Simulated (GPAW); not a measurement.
KPbO3:

```
Pb K O
1.0
     4.36078    0.00000    0.00000
     0.00000    4.36078    0.00000
     0.00000    0.00000    4.36078
Pb K O
1 1 3
Direct
  0.50000 0.50000 0.50000
  0.00000 0.00000 0.00000
  0.00000 0.50000 0.50000
  0.50000 0.00000 0.50000
  0.50000 0.50000 0.00000
```

The cell comes from a database or a generator and needn't be the stable form of this composition.

| Item | Value |
| --- | --- |
| Program | GPAW 26.7.0 |
| Task | relaxation of cell and atoms |
| Functional | PBEsol |
| Dispersion | D3(BJ)+ATM |
| Potentials or basis | PAW data sets generated in the run's folder for this functional |
| Cutoff | 800 eV |
| Basis | pw |
| k mesh | 6 × 6 × 6 |
| Occupations | fermi-dirac, width 0.05 eV |
| Spin | no spin polarisation |

At the start: pressure -6.6 GPa; volume 16.59 Å³/atom.

Question: How do energy, volume and symmetry change on relaxing?

Answer: Over 5 steps the energy falls by 32.3 meV/atom and the volume is 15.15 Å³/atom (-8.6 %); space group Pm-3m (No. 221, to 0.05 Å).

Step by step:
| step | energy change (eV) | largest force (eV/Å) | pressure (GPa) | volume (Å³) |
| --- | --- | --- | --- | --- |
| 1 | 0.0000 | 0.0000 | -6.61 | 82.93 |
| 2 | -0.0191 | 0.0000 | -6.28 | 82.44 |
| 3 | -0.1554 | 0.0000 | 1.51 | 74.65 |
| 4 | -0.1616 | 0.0000 | -0.28 | 75.99 |
| 5 | -0.1616 | 0.0000 | -0.01 | 75.77 |

Final structure:
```xyz
5
Lattice="4.2316 0.0000 0.0000 0.0000 4.2316 0.0000 0.0000 0.0000 4.2316" Properties=species:S:1:pos:R:3 pbc="T T T"
Pb    2.1158    2.1158    2.1158
K     0.0000    0.0000    0.0000
O     0.0000    2.1158    2.1158
O     2.1158    0.0000    2.1158
O     2.1158    2.1158    0.0000
```

Caveat: the real-space grid changes only in steps as the cell moves; an odd number of electrons without spin polarisation forces a metal; a magnetic or distorted state may lie lower; pairwise dispersion overbinds metals, which lowers pressure and volume.

Cost: the GPAW run behind this (5 atoms in its input) took 4 min (wall time) on one thread of Intel Xeon Platinum 8259CL (Skylake/Cascade Lake). The host was shared, so the time is rough.
